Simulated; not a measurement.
Molecular dynamics of K₄Ba₄Li₃Zn₄F₂₄, charge -1

Input:

```yaml
accuracy: low
crystal:
  lattice:
    - [8.212172, 0.0, 0.0]
    - [0.0, 8.212172, 0.0]
    - [0.0, 0.0, 8.212172]
  atoms:
    - { symbol: K, position: [0.0, 0.0, 0.0] }
    - { symbol: Ba, position: [0.5, 0.5, 0.5] }
    - { symbol: Zn, position: [0.25, 0.25, 0.25] }
    - { symbol: F, position: [0.000285, 0.25, 0.25] }
    - { symbol: F, position: [0.25, 0.000285, 0.25] }
    - { symbol: F, position: [0.25, 0.25, 0.000285] }
    - { symbol: F, position: [0.25, 0.499715, 0.25] }
    - { symbol: F, position: [0.25, 0.25, 0.499715] }
    - { symbol: F, position: [0.499715, 0.25, 0.25] }
    - { symbol: K, position: [0.5, 0.5, 0.0] }
    - { symbol: Ba, position: [0.0, 0.0, 0.5] }
    - { symbol: Li, position: [0.25, 0.25, 0.75] }
    - { symbol: Zn, position: [0.75, 0.75, 0.25] }
    - { symbol: F, position: [0.500285, 0.75, 0.25] }
    - { symbol: F, position: [0.75, 0.500285, 0.25] }
    - { symbol: F, position: [0.75, 0.75, 0.000285] }
    - { symbol: F, position: [0.75, 0.999715, 0.25] }
    - { symbol: F, position: [0.75, 0.75, 0.499715] }
    - { symbol: F, position: [0.999715, 0.75, 0.25] }
    - { symbol: K, position: [0.5, 0.0, 0.5] }
    - { symbol: Ba, position: [0.0, 0.5, 0.0] }
    - { symbol: Li, position: [0.25, 0.75, 0.25] }
    - { symbol: Zn, position: [0.75, 0.25, 0.75] }
    - { symbol: F, position: [0.500285, 0.25, 0.75] }
    - { symbol: F, position: [0.75, 0.000285, 0.75] }
    - { symbol: F, position: [0.75, 0.25, 0.500285] }
    - { symbol: F, position: [0.75, 0.499715, 0.75] }
    - { symbol: F, position: [0.75, 0.25, 0.999715] }
    - { symbol: F, position: [0.999715, 0.25, 0.75] }
    - { symbol: K, position: [0.0, 0.5, 0.5] }
    - { symbol: Ba, position: [0.5, 0.0, 0.0] }
    - { symbol: Li, position: [0.75, 0.25, 0.25] }
    - { symbol: Zn, position: [0.25, 0.75, 0.75] }
    - { symbol: F, position: [0.000285, 0.75, 0.75] }
    - { symbol: F, position: [0.25, 0.500285, 0.75] }
    - { symbol: F, position: [0.25, 0.75, 0.500285] }
    - { symbol: F, position: [0.25, 0.999715, 0.75] }
    - { symbol: F, position: [0.25, 0.75, 0.999715] }
    - { symbol: F, position: [0.499715, 0.75, 0.75] }
total_charge: -1
basis:
  ecutwfc: 250.0
kpoints:
  mp_grid: { grid: [1, 1, 1] }
hamiltonian:
  xc: pbe
scf:
  occupations: { method: fermi_dirac, width: 0.05 }
  lower_state_search: "off"
  max_iter: 95
md:
  timestep: 1
  n_steps: 200
  ensemble: nvt_nose_hoover
  temperature: 1200.0
  initial_velocities: maxwell_boltzmann
  seed: 549834
  nose_hoover: { tau: 100.0, chain_length: 5 }
```

Launched with:

```bash
$ dft run input.yaml --threads 2 --pin off --max-ram 5120MiB --backend cpu --events-out ev --progress --plain --runs-dir out
```

It starts from an unrelaxed structure (largest force component 1.32 eV/Å).

Output, in part (step lines):

```
md step     0: t =     0.00 fs  T =  1200.0 K  F+E_penalty+E_count = -63208.91600012 eV  E_kin = 5.894256 eV  conserved = -63203.02174417 eV  (11 SCF iters)
md step     1: t =     1.00 fs  T =  1197.1 K  F+E_penalty+E_count = -63208.90163332 eV  E_kin = 5.879943 eV  conserved = -63203.02169115 eV  (8 SCF iters)
md step     2: t =     2.00 fs  T =  1191.2 K  F+E_penalty+E_count = -63208.87290764 eV  E_kin = 5.851259 eV  conserved = -63203.02165279 eV  (8 SCF iters)
md step     3: t =     3.00 fs  T =  1182.6 K  F+E_penalty+E_count = -63208.83032086 eV  E_kin = 5.808707 eV  conserved = -63203.02163006 eV  (8 SCF iters)
md step     4: t =     4.00 fs  T =  1171.2 K  F+E_penalty+E_count = -63208.77422677 eV  E_kin = 5.752654 eV  conserved = -63203.02161836 eV  (8 SCF iters)
md step     5: t =     5.00 fs  T =  1157.1 K  F+E_penalty+E_count = -63208.70488654 eV  E_kin = 5.683375 eV  conserved = -63203.02161398 eV  (5 SCF iters)
md step     6: t =     6.00 fs  T =  1140.3 K  F+E_penalty+E_count = -63208.62253528 eV  E_kin = 5.601124 eV  conserved = -63203.02161013 eV  (4 SCF iters)
md step     7: t =     7.00 fs  T =  1121.0 K  F+E_penalty+E_count = -63208.52745478 eV  E_kin = 5.506205 eV  conserved = -63203.02160020 eV  (4 SCF iters)
[... lines left out ...]
```

The steps, from the saved trajectory:

```
time (fs)  T (K)  potential energy less start (eV)  conserved less start (meV/atom)
        0   1200                             0.000                             0.00
        6   1140                             0.293                             0.00
       12    990                             1.033                             0.01
       18    800                             1.975                             0.03
       24    659                             2.684                             0.04
       30    597                             3.010                             0.03
       36    598                             3.035                             0.03
       42    624                             2.955                             0.01
       48    613                             3.065                             0.01
       54    576                             3.316                             0.03
       60    586                             3.337                             0.03
       66    652                             3.101                             0.02
       72    723                             2.860                             0.01
       78    758                             2.804                             0.03
       84    784                             2.796                             0.03
       90    806                             2.804                             0.03
       96    809                             2.903                             0.04
      102    830                             2.903                             0.04
      108    861                             2.849                             0.03
      114    864                             2.924                             0.03
      120    846                             3.094                             0.04
      126    834                             3.229                             0.04
      132    845                             3.246                             0.04
      138    871                             3.196                             0.03
      144    892                             3.169                             0.04
      150    921                             3.107                             0.04
      156    966                             2.969                             0.03
      162    974                             3.013                             0.04
      168    948                             3.229                             0.05
      174    933                             3.386                             0.05
      180    939                             3.441                             0.04
      186    928                             3.582                             0.04
      192    894                             3.838                             0.05
      198    879                             3.996                             0.06
```

All steps were run. The conserved energy stayed within 0.057 meV per atom of its start (net change 0.056 meV per atom), so the integration is sound. The mean temperature of the second half is 25 % below the set value. A run of 0.2 ps of so small a system gives no equilibrium averages. The plane-wave cutoff is below what these datasets need, so energies and pressures aren't converged. Limits of this set-up: coarse k mesh, no spin, though dangling bonds at a vacancy may carry it, a small cell, in which the defect meets its images, low accuracy level, charged cell in a uniform background, uncorrected.

Mean squared displacements from the first frame to the last, about the centre of mass: K 0.15 Å², Ba 0.14 Å², Zn 0.05 Å², F 0.22 Å², Li 0.13 Å².

Last frame:

```xyz
39
Lattice="8.2122 0.0000 0.0000 0.0000 8.2122 0.0000 0.0000 0.0000 8.2122" Properties=species:S:1:pos:R:3
K 0.181 0.111 0.093
Ba 4.388 4.554 4.358
Zn 1.841 1.990 2.181
F -0.061 2.620 1.655
F 2.191 -0.119 2.226
F 1.883 2.189 -0.036
F 2.274 3.979 2.396
F 1.984 1.542 4.353
F 3.934 1.593 1.641
K 3.621 4.182 0.069
Ba -0.064 -0.321 4.130
Li 1.893 2.043 6.051
Zn 6.146 6.152 2.135
F 4.224 6.530 2.218
F 5.789 4.180 2.308
F 6.127 5.979 0.029
F 6.653 7.951 1.891
F 6.116 6.459 3.968
F 8.331 5.926 2.182
K 4.188 0.258 4.126
Ba -0.168 4.013 -0.158
Li 2.058 6.216 2.269
Zn 6.351 2.160 6.040
F 4.451 2.566 5.939
F 5.864 0.268 6.178
F 6.283 1.603 3.543
F 6.753 4.085 5.846
F 5.973 2.429 8.085
F 8.250 1.906 6.288
K 0.046 4.128 3.639
Ba 4.325 -0.127 0.027
Li 5.722 2.366 1.997
Zn 1.794 6.034 6.141
F 0.002 6.394 6.038
F 1.763 4.064 5.751
F 1.797 6.083 4.188
F 1.939 8.184 6.684
F 1.880 5.739 8.227
F 3.784 6.287 6.218
```

Run time: 3.9 min on 2 threads of AMD EPYC 7B13 (Zen 3), on a shared host, peak memory 0.56 GiB.
